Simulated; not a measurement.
# Li3Sb: energies, forces and stress near the listed structure

Aim: see how energy, forces, stress and gap of Li3Sb answer to distortions along a subgroup's directions, other functionals. Nothing is relaxed unless a step says so.

Computed with an electronic-structure code (DFT PBE, scalar-relativistic, plane waves, PAW, unless a step's input says otherwise).

## (1) The system as given

Symmetry: Fm-3m, No. 225, cubic system. Conventional cell: a = 6.559 Å, b = 6.559 Å, c = 6.559 Å, α = 90.00°, β = 90.00°, γ = 90.00°. Li (site symmetry m-3m) is surrounded by 8 Li at 2.84 Å. Around Li (site symmetry -43m) lie 4 Li at 2.84 Å and 4 Sb at 2.84 Å. Sb (site symmetry m-3m) is surrounded by 8 Li at 2.84 Å.

Structure file:

```cif
data_structure
_symmetry_space_group_name_H-M 'P 1'
_symmetry_Int_Tables_number 1
_cell_length_a 4.6379
_cell_length_b 4.6379
_cell_length_c 4.6379
_cell_angle_alpha 60.000
_cell_angle_beta 60.000
_cell_angle_gamma 60.000
_cell_volume 70.54
loop_
_atom_site_label
_atom_site_type_symbol
_atom_site_fract_x
_atom_site_fract_y
_atom_site_fract_z
_atom_site_occupancy
Li1 Li 0.50000 0.50000 0.50000 1
Li2 Li 0.25000 0.25000 0.25000 1
Li3 Li 0.75000 0.75000 0.75000 1
Sb1 Sb 0.00000 0.00000 0.00000 1
```

The structure comes from the Crystallography Open Database.

## (2) Strain and moves within the space group

The change: strain xx, yy, zz, yz, xz, xy = -1.2, -1.2, -1.2, +0.0, +0.0, +0.0 %.

File input.yaml:

```yaml
crystal:
  lattice:
    - [0.0, 3.241687365, 3.241687365]
    - [3.241687365, 0.0, 3.241687365]
    - [3.241687365, 3.241687365, 0.0]
  atoms:
    - { symbol: Li, position: [0.5, 0.5, 0.5] }
    - { symbol: Li, position: [0.25, 0.25, 0.25] }
    - { symbol: Li, position: [0.75, 0.75, 0.75] }
    - { symbol: Sb, position: [0.0, 0.0, 0.0] }
basis:
  ecutwfc: 420
kpoints:
  mp_grid: { grid: [8, 8, 8] }
hamiltonian:
  xc: pbe
scf:
  occupations: { method: gaussian, width: 0.02 }
output:
  forces: true
  stress: true
  eigenvalues: true
  populations: true
```

The program printed (excerpt; [...] marks lines left out):

```text
Warning: RAYON_NUM_THREADS=1 ignored (pool sized by the plan → 1); use --threads N
[...]
Pseudopotentials: kind: paw
Pseudopotential: Li, paw, valence charge 3, recommended cutoff 420 eV (normal), Li.paw
Pseudopotential: Sb, paw, valence charge 15, recommended cutoff 420 eV (normal), Sb.paw
Functional definition: PBE
[...]
Crystal: 4 atoms, lattice volume = 68.131 Å³
Basis set: ecut = 420 eV, 1363 PW (Γ), exchange–correlation on 64×64×64 points (8 copies of the dense FFT grid, shifted against one another)
Bands: 16, of which v1, the nominal top of the filled ones, is band 12 counted from 1 (11 counted from 0)
Symmetry: 48 space group operations
Space group: Fm-3m (ITA 225), of the structure as read, at distance tolerance 4.1e-5 Å
k-points: 29 of 512
[...]
SCF iter   1: F=—  HF=-7101.120251 eV  |F-HF|=—  |Δ(HF+E_count)|=         —  Δρ=2.64e-3  dr2=1.08e-2  ethr=1.77e-3  ⟨swp⟩=6.2  Hψ=2386  notcnv=0
[...]
SCF iter   7: F=-7101.115445 eV  HF=-7101.115445 eV  |F-HF|=1.33e-9  |Δ(HF+E_count)|=   1.10e-7  Δρ=9.09e-7  dr2=1.31e-9  ethr=4.17e-10  ⟨swp⟩=6.5  Hψ=1950  notcnv=0
[...]
SCF converged after 7 iterations
Free energy (F): -7101.115445 eV
[...]
E sigma→0 (E₀):  -7101.115445 eV
Fermi energy:    6.190916 eV
[...]
--- Forces (eV/Å), atoms counted from 1 ---
  atom   1  Li     0.00000000    -0.00000000    -0.00000000
  atom   2  Li     0.00000000     0.00000000     0.00000000
  atom   3  Li     0.00000000    -0.00000000    -0.00000000
  atom   4  Sb    -0.00000000     0.00000000     0.00000000
[...]
--- Stress (GPa, compression-positive) ---
        1.055548       0.000000       0.000000
       -0.000000       1.055548       0.000000
       -0.000000       0.000000       1.055548
  P = ⅓ Tr σ = 1.0555 GPa (10.555 kbar)
--- Band table (eV; the first three rows and the last of 29) ---
  k-point 0: bands = ["-41.0564", "-40.1924", "-40.1826", "-22.0756", "-22.0756", "-22.0756", "-22.0631", "-22.0631", "-3.5835", "5.8250", "5.8250", "5.8250", "8.3072", "8.8073", "8.8073", "8.8073"]
[...]
--- Löwdin populations: 4 sites ---
  site symbol       q [e]
     0     Li      2.4224
     1     Li      2.4405
     2     Li      2.4405
     3     Sb     16.4128
  spilling = 0.011821 (of n_electrons = 24.000000)
```

Run time: 0.75 s. Hardware: 1 thread of an x86-64 CPU, shared host; peak memory 0.39 GiB.

By site:

```csv
atom,Löwdin electrons
Li1,2.42
Li2,2.44
Li3,2.44
Sb4,16.41
```

The Löwdin counts miss 0.28 of the 24 electrons, which the atomic orbitals do not span, so they are no charges.

## (3) Another functional, on a distorted cell: PBEsol

What differs from the listed cell: strain xx, yy, zz, yz, xz, xy = +0.0, +0.0, +0.0, +0.0, +0.0, +0.0 %.

input.yaml: that of step 2 with these lines changed.

```diff
@@ -2,5 +2,5 @@
   lattice:
-    - [0.0, 3.241687365, 3.241687365]
-    - [3.241687365, 0.0, 3.241687365]
-    - [3.241687365, 3.241687365, 0.0]
+    - [0.0, 3.278024225, 3.278024225]
+    - [3.278024225, 0.0, 3.278024225]
+    - [3.278024225, 3.278024225, 0.0]
   atoms:
@@ -15,3 +15,3 @@
 hamiltonian:
-  xc: pbe
+  xc: pbesol
 scf:
@@ -22,2 +22 @@
   eigenvalues: true
-  populations: true
```

The program printed (excerpt; [...] marks lines left out):

```text
Warning: RAYON_NUM_THREADS=1 ignored (pool sized by the plan → 1); use --threads N
[...]
Pseudopotentials: kind: paw
Pseudopotential: Li, paw, valence charge 3, recommended cutoff 420 eV (normal), Li.paw
Pseudopotential: Sb, paw, valence charge 15, recommended cutoff 420 eV (normal), Sb.paw
Functional definition: PBEsol
[...]
Crystal: 4 atoms, lattice volume = 70.448 Å³
Basis set: ecut = 420 eV, 1411 PW (Γ), exchange–correlation on 64×64×64 points (8 copies of the dense FFT grid, shifted against one another)
Bands: 16, of which v1, the nominal top of the filled ones, is band 12 counted from 1 (11 counted from 0)
Symmetry: 48 space group operations
Space group: Fm-3m (ITA 225), of the structure as read, at distance tolerance 4.1e-5 Å
k-points: 29 of 512
[...]
SCF iter   1: F=—  HF=-7019.698411 eV  |F-HF|=—  |Δ(HF+E_count)|=         —  Δρ=3.35e-3  dr2=1.00e-2  ethr=1.77e-3  ⟨swp⟩=6.2  Hψ=2403  notcnv=0
[...]
SCF iter   6: F=-7019.693153 eV  HF=-7019.693153 eV  |F-HF|=4.42e-8  |Δ(HF+E_count)|=   2.81e-7  Δρ=5.65e-6  dr2=4.13e-8  ethr=4.17e-10  ⟨swp⟩=6.0  Hψ=1973  notcnv=0
[...]
SCF converged after 6 iterations
Free energy (F): -7019.693153 eV
[...]
E sigma→0 (E₀):  -7019.693153 eV
Fermi energy:    5.796167 eV
[...]
--- Forces (eV/Å), atoms counted from 1 ---
  atom   1  Li     0.00000000     0.00000000    -0.00000000
  atom   2  Li    -0.00000000    -0.00000000     0.00000000
  atom   3  Li     0.00000000    -0.00000000     0.00000000
  atom   4  Sb    -0.00000000     0.00000000     0.00000000
[...]
--- Stress (GPa, compression-positive) ---
       -1.002157      -0.000000       0.000000
        0.000000      -1.002157       0.000000
        0.000000      -0.000000      -1.002157
  P = ⅓ Tr σ = -1.0022 GPa (-10.022 kbar)
--- Band table (eV; the first three rows and the last of 29) ---
  k-point 0: bands = ["-40.8307", "-39.9649", "-39.9558", "-22.3729", "-22.3729", "-22.3729", "-22.3613", "-22.3613", "-3.8664", "5.4415", "5.4415", "5.4415", "7.6819", "8.4203", "8.4203", "8.4203"]
[...]
```

Run time: 0.67 s. Hardware: 1 thread of an x86-64 CPU, shared host; peak memory 0.4 GiB.

## (4) Another functional, on a distorted cell: LDA

Against the listed cell: strain xx, yy, zz, yz, xz, xy = +3.6, +3.6, +3.6, +0.0, +0.0, +0.0 %.

input.yaml: that of step 3 with these lines changed.

```diff
@@ -2,5 +2,5 @@
   lattice:
-    - [0.0, 3.278024225, 3.278024225]
-    - [3.278024225, 0.0, 3.278024225]
-    - [3.278024225, 3.278024225, 0.0]
+    - [0.0, 3.396282995, 3.396282995]
+    - [3.396282995, 0.0, 3.396282995]
+    - [3.396282995, 3.396282995, 0.0]
   atoms:
@@ -15,3 +15,3 @@
 hamiltonian:
-  xc: pbesol
+  xc: lda
 scf:
```

The program printed (excerpt; [...] marks lines left out):

```text
Warning: RAYON_NUM_THREADS=1 ignored (pool sized by the plan → 1); use --threads N
[...]
Pseudopotentials: kind: paw
Pseudopotential: Li, paw, valence charge 3, recommended cutoff 420 eV (normal), Li.paw
Pseudopotential: Sb, paw, valence charge 15, recommended cutoff 420 eV (normal), Sb.paw
Functional definition: SPW92
[...]
Crystal: 4 atoms, lattice volume = 78.350 Å³
Basis set: ecut = 420 eV, 1471 PW (Γ)
Bands: 16, of which v1, the nominal top of the filled ones, is band 12 counted from 1 (11 counted from 0)
Symmetry: 48 space group operations
Space group: Fm-3m (ITA 225), of the structure as read, at distance tolerance 4.3e-5 Å
k-points: 29 of 512
[...]
SCF iter   1: F=—  HF=-6943.331371 eV  |F-HF|=—  |Δ(HF+E_count)|=         —  Δρ=6.12e-3  dr2=9.66e-3  ethr=1.77e-3  ⟨swp⟩=5.3  Hψ=2416  notcnv=0
[...]
SCF iter   6: F=-6943.317775 eV  HF=-6943.317775 eV  |F-HF|=1.87e-9  |Δ(HF+E_count)|=   8.61e-9  Δρ=2.37e-6  dr2=5.62e-9  ethr=4.17e-10  ⟨swp⟩=5.0  Hψ=1902  notcnv=0
[...]
SCF converged after 6 iterations
Free energy (F): -6943.317775 eV
[...]
E sigma→0 (E₀):  -6943.317775 eV
Fermi energy:    4.758450 eV
[...]
--- Forces (eV/Å), atoms counted from 1 ---
  atom   1  Li     0.00000000    -0.00000000    -0.00000000
  atom   2  Li     0.00000000     0.00000000     0.00000000
  atom   3  Li     0.00000000     0.00000000     0.00000000
  atom   4  Sb     0.00000000    -0.00000000    -0.00000000
[...]
--- Stress (GPa, compression-positive) ---
       -4.834384       0.000000       0.000000
        0.000000      -4.834384      -0.000000
        0.000000      -0.000000      -4.834384
  P = ⅓ Tr σ = -4.8344 GPa (-48.344 kbar)
--- Band table (eV; the first three rows and the last of 29) ---
  k-point 0: bands = ["-41.6785", "-40.7883", "-40.7822", "-23.2857", "-23.2857", "-23.2857", "-23.2768", "-23.2768", "-4.5679", "4.4172", "4.4172", "4.4172", "6.0354", "7.4008", "7.4008", "7.4008"]
[...]
```

It took 0.69 s on 1 thread of an x86-64 CPU, shared host; peak memory 0.4 GiB.

## (5) Functional and cell changed: r2SCAN

What differs from the listed cell: strain xx, yy, zz, yz, xz, xy = -3.2, -3.2, -3.2, +0.0, +0.0, +0.0 %.

input.yaml: that of step 4 with these lines changed.

```diff
@@ -2,5 +2,5 @@
   lattice:
-    - [0.0, 3.396282995, 3.396282995]
-    - [3.396282995, 0.0, 3.396282995]
-    - [3.396282995, 3.396282995, 0.0]
+    - [0.0, 3.173998485, 3.173998485]
+    - [3.173998485, 0.0, 3.173998485]
+    - [3.173998485, 3.173998485, 0.0]
   atoms:
@@ -11,3 +11,3 @@
 basis:
-  ecutwfc: 420
+  ecutwfc: 500
 kpoints:
@@ -15,3 +15,3 @@
 hamiltonian:
-  xc: lda
+  xc: r2scan
 scf:
```

The program printed (excerpt; [...] marks lines left out):

```text
Warning: RAYON_NUM_THREADS=1 ignored (pool sized by the plan → 1); use --threads N
[...]
Pseudopotentials: kind: paw
Pseudopotential: Li, paw, valence charge 3, recommended cutoff 500 eV (meta_gga), Li.paw
Pseudopotential: Sb, paw, valence charge 15, recommended cutoff 500 eV (meta_gga), Sb.paw
Functional definition: r2SCAN
[...]
Crystal: 4 atoms, lattice volume = 63.951 Å³
Basis set: ecut = 500 eV, 1639 PW (Γ), exchange–correlation on 144×144×144 points (64 copies of the dense FFT grid, shifted against one another)
Bands: 16, of which v1, the nominal top of the filled ones, is band 12 counted from 1 (11 counted from 0)
Symmetry: 48 space group operations
Space group: Fm-3m (ITA 225), of the structure as read, at distance tolerance 4.0e-5 Å
k-points: 29 of 512
[...]
SCF iter   1: F=—  HF=-7117.315952 eV  |F-HF|=—  |Δ(HF+E_count)|=         —  Δρ=3.27e-3  dr2=2.06e-3  dr2_τ=5.35e-3  ethr=1.77e-3  ⟨swp⟩=6.3  Hψ=2496  notcnv=0
[...]
SCF iter   6: F=-7117.388870 eV  HF=-7117.388869 eV  |F-HF|=2.77e-8  |Δ(HF+E_count)|=   1.12e-7  Δρ=5.70e-6  dr2=2.51e-8  dr2_τ=5.47e-10  ethr=4.17e-10  ⟨swp⟩=6.0  Hψ=2046  notcnv=0
[...]
SCF converged after 6 iterations
Free energy (F): -7117.388870 eV
[...]
E sigma→0 (E₀):  -7117.388870 eV
Fermi energy:    6.881579 eV
[...]
--- Forces (eV/Å), atoms counted from 1 ---
  atom   1  Li     0.00000000    -0.00000000     0.00000000
  atom   2  Li     0.00000000    -0.00000000     0.00000000
  atom   3  Li     0.00000000    -0.00000000     0.00000000
  atom   4  Sb    -0.00000000     0.00000000     0.00000000
[...]
--- Stress (GPa, compression-positive) ---
        3.666499      -0.000000       0.000000
       -0.000000       3.666499      -0.000000
        0.000000      -0.000000       3.666499
  P = ⅓ Tr σ = 3.6665 GPa (36.665 kbar)
--- Band table (eV; the first three rows and the last of 29) ---
  k-point 0: bands = ["-42.1337", "-41.1667", "-41.1533", "-22.2534", "-22.2534", "-22.2534", "-22.2376", "-22.2376", "-3.7328", "6.3074", "6.3074", "6.3074", "9.6950", "9.6950", "9.6950", "9.9579"]
[...]
```

Wall time 1.5 s (1 thread of an x86-64 CPU, shared host); peak memory 0.61 GiB.

## (6) Results

```
step                                             case  energy (meV/atom)  pressure (GPa)  largest force (eV/Å)  gap on the mesh (eV)
   2          strain and moves within the space group               +0.0             1.1                  0.00                  0.73
   3  another functional, on a distorted cell: PBEsol                n/a            -1.0                  0.00                  0.71
   4     another functional, on a distorted cell: LDA                n/a            -4.8                  0.00                  0.68
   5              functional and cell changed: r2SCAN                n/a             3.7                  0.00                  1.15
```

Energies are counted from step 2, with the smearing taken to zero. Other atoms or functionals have another zero of energy (n/a). 

In words: These runs have no spin-orbit coupling; with Sb it would split and shift bands.
